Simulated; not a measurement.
# SiEt2(OtBu)2 (C₁₂H₂₈O₂Si): a spread of methods and bases, part 2 of 2

Gaussian basis; the settings change from run to run. The steps go on from the part before.

## (4) r2SCANh/def2-SVPD

This run has charge -1, multiplicity 2, density fitting with def2-universal-jkfit.

in.yaml

```yaml
crystal:
  periodic: [false, false, false]
  atoms:
    - {symbol: Si, position_ang: [0.462676, 0.297215, 0.385989]}
    - {symbol: C, position_ang: [0.718035, 0.511072, 2.233954]}
    - {symbol: C, position_ang: [1.047794, 1.941918, 2.676887]}
    - {symbol: H, position_ang: [1.497764, -0.190523, 2.586795]}
    - {symbol: H, position_ang: [-0.223352, 0.178712, 2.710621]}
    - {symbol: H, position_ang: [1.066539, 2.036529, 3.774994]}
    - {symbol: H, position_ang: [2.034437, 2.266039, 2.307013]}
    - {symbol: H, position_ang: [0.300677, 2.653444, 2.289827]}
    - {symbol: C, position_ang: [2.016065, 0.628975, -0.631428]}
    - {symbol: C, position_ang: [2.355745, 2.107383, -0.852611]}
    - {symbol: H, position_ang: [1.871730, 0.124909, -1.605503]}
    - {symbol: H, position_ang: [2.868874, 0.107146, -0.157527]}
    - {symbol: H, position_ang: [3.228585, 2.232993, -1.514474]}
    - {symbol: H, position_ang: [1.509290, 2.647881, -1.306138]}
    - {symbol: H, position_ang: [2.587324, 2.621447, 0.094126]}
    - {symbol: O, position_ang: [-0.716114, 1.404297, 0.000983]}
    - {symbol: C, position_ang: [-1.683645, 1.460761, -1.055424]}
    - {symbol: C, position_ang: [-2.886752, 0.611047, -0.642526]}
    - {symbol: C, position_ang: [-2.072639, 2.931313, -1.183221]}
    - {symbol: C, position_ang: [-1.085263, 0.944266, -2.366041]}
    - {symbol: H, position_ang: [-3.684682, 0.657669, -1.401083]}
    - {symbol: H, position_ang: [-2.575714, -0.436508, -0.513768]}
    - {symbol: H, position_ang: [-3.291573, 0.974592, 0.314927]}
    - {symbol: H, position_ang: [-2.457789, 3.303124, -0.221365]}
    - {symbol: H, position_ang: [-2.848687, 3.070495, -1.952205]}
    - {symbol: H, position_ang: [-1.193582, 3.535847, -1.456503]}
    - {symbol: H, position_ang: [-0.790753, -0.112164, -2.263900]}
    - {symbol: H, position_ang: [-0.199342, 1.535317, -2.648558]}
    - {symbol: H, position_ang: [-1.819792, 1.019134, -3.183548]}
    - {symbol: O, position_ang: [-0.149988, -1.212389, 0.001174]}
    - {symbol: C, position_ang: [0.204777, -2.557996, 0.324689]}
    - {symbol: C, position_ang: [-0.384382, -2.909107, 1.693568]}
    - {symbol: C, position_ang: [-0.421866, -3.427205, -0.765547]}
    - {symbol: C, position_ang: [1.726525, -2.729143, 0.331157]}
    - {symbol: H, position_ang: [-0.205384, -3.967607, 1.941393]}
    - {symbol: H, position_ang: [0.067584, -2.290768, 2.485377]}
    - {symbol: H, position_ang: [-1.471106, -2.728298, 1.692872]}
    - {symbol: H, position_ang: [-1.512420, -3.274092, -0.788553]}
    - {symbol: H, position_ang: [-0.219793, -4.495188, -0.588577]}
    - {symbol: H, position_ang: [-0.015307, -3.149633, -1.751045]}
    - {symbol: H, position_ang: [2.191382, -2.102037, 1.110614]}
    - {symbol: H, position_ang: [2.152586, -2.445125, -0.644343]}
    - {symbol: H, position_ang: [2.001555, -3.775711, 0.536987]}
basis:
  gaussian: {orbitals: def2-SVPD, fitting: {mean_field: def2-universal-jkfit}}
total_charge: -1
magnetization: {spin_polarized: true, initial_magnetization: 1}
hamiltonian: {xc: {name: r2SCANh}}
output: {forces: true}
```

Run with:

```sh
$ dft run in.yaml --threads 2 --pin off --events-out ev --progress --plain --max-ram 32768MiB --backend cuda --devices 0, --max-vram 18GiB
```

The program printed (excerpt; [...] marks lines left out):

```text
Functional definition: r2SCANh
  name "r2SCANh"
  cite "Bursch, Neugebauer, Ehlert & Grimme, J. Chem. Phys. 156, 134105 (2022) doi:10.1063/5.0086040"
  cite "Furness, Kaplan, Ning, Perdew & Sun, J. Phys. Chem. Lett. 11, 8208 (2020) doi:10.1021/acs.jpclett.0c02405"
  cite "Furness, Kaplan, Ning, Perdew & Sun, J. Phys. Chem. Lett. 11, 9248 (2020) doi:10.1021/acs.jpclett.0c03077"
  parent r2scan
[...]
1686 factors; integrals over basis functions are off by at most 2.3e-1 eV
[...]
mean field -24849.81185893 eV, -913.2137420082 hartree, gradient 4.7e-6 eV, S^2 0.750598; 10 other end points of the search recorded, 0 dependent functions left out
[...]
reference -24849.81189107 eV, -913.2137431895 hartree; 66, 65 occupied and 468, 469 virtual orbitals, 1686 factors
Total energy: -24849.81189107 eV, -913.2137431895 hartree
[...]
Atom 33 at     1.726525    -2.729143     0.331157 Å, force    -0.003766     0.027964     0.001648 eV/Å
Atom 34 at    -0.205384    -3.967607     1.941393 Å, force     0.014212     0.088244    -0.057694 eV/Å
Atom 35 at     0.067584    -2.290768     2.485377 Å, force    -0.034197    -0.072783    -0.092612 eV/Å
Atom 36 at    -1.471106    -2.728298     1.692872 Å, force     0.066593     0.004003    -0.019220 eV/Å
Atom 37 at    -1.512420    -3.274092    -0.788553 Å, force     0.046836     0.005595     0.016596 eV/Å
Atom 38 at    -0.219793    -4.495188    -0.588577 Å, force     0.005506     0.094132     0.017766 eV/Å
Atom 39 at    -0.015307    -3.149633    -1.751045 Å, force    -0.026591    -0.016835     0.082263 eV/Å
Atom 40 at     2.191382    -2.102037     1.110614 Å, force    -0.001680    -0.038168    -0.024711 eV/Å
Atom 41 at     2.152586    -2.445125    -0.644343 Å, force    -0.043151    -0.024578     0.041779 eV/Å
Atom 42 at     2.001555    -3.775711     0.536987 Å, force    -0.058328     0.101017    -0.008520 eV/Å
Dipole moment:    -0.263920     0.350147    -0.109928 e Å
```

Run time: 27 s. Hardware: 1 × H100 (card shared with other runs) with 2 threads of AMD EPYC 7R13, shared host; peak host memory 1.4 GiB.

Largest force 0.302 eV/Å, ⟨S²⟩ 0.751.

## (5) PBE/def2-SVP

This run has D4 dispersion.

in.yaml: that of step 4 with these lines changed.

```diff
@@ -47,6 +47,5 @@
 basis:
-  gaussian: {orbitals: def2-SVPD, fitting: {mean_field: def2-universal-jkfit}}
-total_charge: -1
-magnetization: {spin_polarized: true, initial_magnetization: 1}
-hamiltonian: {xc: {name: r2SCANh}}
+  gaussian: {orbitals: def2-SVP}
+hamiltonian: {xc: {name: PBE}, dispersion: d4}
+scf: {omitted_lower_state_checks: [starts]}
 output: {forces: true}
```

Same command.

The program printed (excerpt; [...] marks lines left out):

```text
Functional definition: PBE
  name "PBE"
  cite "Perdew, Burke & Ernzerhof, Phys. Rev. Lett. 77, 3865 (1996) doi:10.1103/PhysRevLett.77.3865"
  parent pbe
[...]
4002 factors; their error is unknown
[...]
mean field -24834.46818498 eV, -912.6498723910 hartree, gradient 2.7e-5 eV, S^2 0.000000; 0 other end points of the search recorded, 0 dependent functions left out
[...]
reference -24834.46824175 eV, -912.6498744771 hartree; 65, 65 occupied and 289, 289 virtual orbitals, 4002 factors
Total energy: -24835.78698752 eV, -912.6983374903 hartree
Atom 0 at     0.462676     0.297215     0.385989 Å, force     0.266894    -0.004013     0.096297 eV/Å
Atom 1 at     0.718035     0.511072     2.233954 Å, force     0.019733     0.150504     0.071273 eV/Å
Atom 2 at     1.047794     1.941918     2.676887 Å, force    -0.032265    -0.141864    -0.049084 eV/Å
[...]
Atom 34 at    -0.205384    -3.967607     1.941393 Å, force     0.029627    -0.222941     0.067741 eV/Å
Atom 35 at     0.067584    -2.290768     2.485377 Å, force     0.074517     0.104909     0.156026 eV/Å
Atom 36 at    -1.471106    -2.728298     1.692872 Å, force    -0.205230     0.027844     0.010864 eV/Å
Atom 37 at    -1.512420    -3.274092    -0.788553 Å, force    -0.213722     0.019366    -0.013732 eV/Å
Atom 38 at    -0.219793    -4.495188    -0.588577 Å, force     0.034417    -0.232927     0.024789 eV/Å
Atom 39 at    -0.015307    -3.149633    -1.751045 Å, force     0.073593     0.043440    -0.198386 eV/Å
Atom 40 at     2.191382    -2.102037     1.110614 Å, force     0.100113     0.108095     0.143430 eV/Å
Atom 41 at     2.152586    -2.445125    -0.644343 Å, force     0.091839     0.046744    -0.179307 eV/Å
Atom 42 at     2.001555    -3.775711     0.536987 Å, force     0.073857    -0.215912     0.042326 eV/Å
Dipole moment:     0.118903    -0.258342    -0.019254 e Å
Checks for a lower state left out: starts
```

Wall time 11 s (1 × H100 (card shared with other runs) with 2 threads of AMD EPYC 7R13, shared host); peak host memory 1 GiB.

Largest force 0.314 eV/Å, dipole 1.37 D.

## (6) All runs side by side

| level | charge | multiplicity | geometry | functions | energy (eV) | time |
| --- | --- | --- | --- | --- | --- | --- |
| HSE06/aug-cc-pVDZ | 0 | 1 | shaken | 601 | -24852.462 | 7.5 s |
| wB97M-V/def2-SVPD | 0 | 1 | scaled | 534 | -24851.746 | 19 s |
| r2SCANh/def2-SVPD | -1 | 2 | relaxed | 534 | -24849.812 | 27 s |
| PBE/def2-SVP | 0 | 1 | relaxed | 354 | -24835.787 | 11 s |

## (7) Results

The summary covers parts 1 to 2.

| quantity | value |
| --- | --- |
| runs | 4 |
| quickest | HSE06/aug-cc-pVDZ, 7.5 s |
| slowest | r2SCANh/def2-SVPD, 27 s |

What this shows: The runs differ in state or geometry as well as level, so their energies can't be set against each other. r2SCANh/def2-SVPD took 4 times as long as HSE06/aug-cc-pVDZ. The jobs differ in tasks and options as well as level. At the r2SCAN-D4/def2-SVP geometry and in the same state, runs without warnings or point charges leave forces up to 0.31 eV/Å (PBE/def2-SVP), against 1.8 eV/Å where the atoms were moved.
